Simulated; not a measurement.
**Te2Mo: H on a Te site**

Aim: put H on a Te site into a supercell of Te2Mo (Pm host), relax it, and see where its spin, its levels and any extra charge sit.

Program: an electronic-structure code. Level of theory: DFT PBE, scalar-relativistic, plane waves, PAW. These are calculated values, not measurements.

### Step 1. The system as given

It takes space group Pm (No. 6, monoclinic). The conventional cell has a = 6.346 Å, b = 3.494 Å, c = 14.866 Å, α = 90.00°, β = 92.12°, γ = 90.00°. Te (site symmetry m) has 3 Mo at 2.82 to 2.84 Å in its first shell of neighbours. Around Te (site symmetry m) lie 3 Mo at 2.70 to 2.71 Å. Only part of the 12 independent sites is listed.

Coordinates:

```
Te Mo
1.0
    -6.34645    3.49422    0.00000
    -6.34645   -6.98843    0.00000
    -0.54902    0.00000   14.85616
Te Mo
24 12
Direct
  0.72044 0.86022 0.90115
  0.05377 0.52688 0.90115
  0.38710 0.19355 0.90115
  0.44594 0.97297 0.09855
  0.77927 0.63964 0.09855
  0.11260 0.30630 0.09855
  0.22703 0.86352 0.86175
  0.56036 0.53018 0.86175
  0.89370 0.19685 0.86175
  0.93930 0.96965 0.13792
  0.27264 0.63632 0.13792
  0.60597 0.30298 0.13792
  0.87831 0.68915 0.63827
  0.21164 0.35582 0.63827
  0.54497 0.02249 0.63827
  0.62186 0.81093 0.36206
  0.95520 0.47760 0.36206
  0.28853 0.14426 0.36206
  0.37583 0.68791 0.59892
  0.70916 0.35458 0.59892
  0.04249 0.02125 0.59892
  0.12461 0.81230 0.40139
  0.45794 0.47897 0.40139
  0.79128 0.14564 0.40139
  0.45400 0.72700 0.99309
  0.78733 0.39367 0.99309
  0.12066 0.06033 0.99309
  0.04567 0.77284 0.00653
  0.37901 0.43950 0.00653
  0.71234 0.10617 0.00653
  0.38014 0.94007 0.49352
  0.71348 0.60674 0.49352
  0.04681 0.27341 0.49352
  0.78688 0.89344 0.50683
  0.12021 0.56011 0.50683
  0.45354 0.22677 0.50683
```

The runs take a perfect supercell of 36 atoms; the defect goes to fractional position (0.720, 0.860, 0.901).

### Step 2. The perfect supercell

Contents of input.yaml:

```yaml
crystal:
  lattice:
    - [-6.34645, 3.494216, 0.0]
    - [-6.346449, -6.988432, 0.0]
    - [-0.549025, 0.0, 14.856159]
  atoms:
    - { symbol: Te, position: [0.720436, 0.860218, 0.901154] }
    - { symbol: Te, position: [0.053768, 0.526884, 0.901154] }
    - { symbol: Te, position: [0.387102, 0.193551, 0.901154] }
    - { symbol: Te, position: [0.445938, 0.972969, 0.09855] }
    - { symbol: Te, position: [0.779272, 0.639636, 0.09855] }
    - { symbol: Te, position: [0.112604, 0.306302, 0.09855] }
    - { symbol: Te, position: [0.22703, 0.863515, 0.861752] }
    - { symbol: Te, position: [0.560364, 0.530182, 0.861752] }
    - { symbol: Te, position: [0.893698, 0.196849, 0.861752] }
    - { symbol: Te, position: [0.939302, 0.969651, 0.137923] }
    - { symbol: Te, position: [0.272636, 0.636318, 0.137923] }
    - { symbol: Te, position: [0.605968, 0.302984, 0.137923] }
    - { symbol: Te, position: [0.878306, 0.689153, 0.638274] }
    - { symbol: Te, position: [0.21164, 0.35582, 0.638274] }
    - { symbol: Te, position: [0.544974, 0.022487, 0.638274] }
    - { symbol: Te, position: [0.621864, 0.810932, 0.362063] }
    - { symbol: Te, position: [0.955196, 0.477598, 0.362063] }
    - { symbol: Te, position: [0.28853, 0.144265, 0.362063] }
    - { symbol: Te, position: [0.375826, 0.687913, 0.598924] }
    - { symbol: Te, position: [0.70916, 0.35458, 0.598924] }
    - { symbol: Te, position: [0.042492, 0.021246, 0.598924] }
    - { symbol: Te, position: [0.124608, 0.812304, 0.401392] }
    - { symbol: Te, position: [0.457942, 0.478971, 0.401392] }
    - { symbol: Te, position: [0.791276, 0.145638, 0.401392] }
    - { symbol: Mo, position: [0.453998, 0.726999, 0.99309] }
    - { symbol: Mo, position: [0.78733, 0.393665, 0.99309] }
    - { symbol: Mo, position: [0.120664, 0.060332, 0.99309] }
    - { symbol: Mo, position: [0.045672, 0.772836, 0.006532] }
    - { symbol: Mo, position: [0.379006, 0.439503, 0.006532] }
    - { symbol: Mo, position: [0.71234, 0.10617, 0.006532] }
    - { symbol: Mo, position: [0.380144, 0.940072, 0.49352] }
    - { symbol: Mo, position: [0.713476, 0.606738, 0.49352] }
    - { symbol: Mo, position: [0.04681, 0.273405, 0.49352] }
    - { symbol: Mo, position: [0.786876, 0.893438, 0.506827] }
    - { symbol: Mo, position: [0.12021, 0.560105, 0.506827] }
    - { symbol: Mo, position: [0.453542, 0.226771, 0.506827] }
basis:
  ecutwfc: 420
  fft_grid_basis: typed
kpoints:
  mp_grid: { grid: [2, 1, 1] }
hamiltonian:
  xc: pbe
  pseudopotentials: { kind: paw }
scf:
  occupations: { method: gaussian, width: 0.05 }
output:
  forces: true
  stress: false
  eigenvalues: true
  bader: false
  write_density: true
  volumetric_format: npy
```

On the command line:

```
$ dft run input.yaml --threads 8 --pin off --max-ram 16384MiB --backend cpu --events-out ev --progress --plain --runs-dir out
```

The program printed (excerpt; [...] marks lines left out):

```text
Warning: the atoms were moved onto the symmetric positions of the space group found under crystal.symmetry.tolerance 1.0e-5 (fractional; no operation is sought that the atoms, as they stand in a round, miss by more than twice it, and no atom is moved by as much as it), and the run uses [...]
Warning: RAYON_NUM_THREADS=8 ignored (pool sized by the plan → 8); use --threads N
[...]
Pseudopotentials: kind: paw
Pseudopotential: Te, paw, valence charge 16, recommended cutoff 420 eV (normal), Te.paw
Pseudopotential: Mo, paw, valence charge 14, recommended cutoff 420 eV (normal), Mo.paw
Functional definition: PBE
[...]
Crystal: 36 atoms, lattice volume = 988.345 Å³
Basis set: ecut = 420 eV, 19287 PW (Γ), exchange–correlation on 100×128×200 points (8 copies of the dense FFT grid, shifted against one another)
[...]
SCF iter  11: F=-227000.810232 eV  HF=-227000.810232 eV  |F-HF|=1.16e-9  |Δ(HF+E_count)|=   1.43e-8  Δρ=8.45e-7  dr2=8.75e-9  ethr=1.81e-11  ⟨swp⟩=10.5  Hψ=2215  notcnv=0
[...]
SCF converged after 11 iterations
Free energy (F): -227000.810232 eV
[...]
E sigma→0 (E₀):  -227000.806210 eV
Entropy (-TS):   -0.008045 eV (-0.223 meV/atom)
Fermi energy:    11.239839 eV
[...]
--- Forces (eV/Å), atoms counted from 1 ---
  atom   1  Te    -0.00092316     0.02645850    -0.13620636
  atom   2  Te    -0.00092316     0.02645850    -0.13620636
  atom   3  Te    -0.00092316     0.02645850    -0.13620636
  atom   4  Te     0.00389262    -0.02630850     0.13077085
  atom   5  Te     0.00389262    -0.02630850     0.13077085
  atom   6  Te     0.00389262    -0.02630850     0.13077085
  atom   7  Te     0.16608946     0.04455831    -0.25264995
  atom   8  Te     0.16608946     0.04455831    -0.25264995
[...]
--- Band table (eV) ---
[...]
```

Wall time 8.8 s (8 threads of Arm Neoverse V2, shared host); peak memory 3 GiB.

(Part 1 of 4 ends here.)
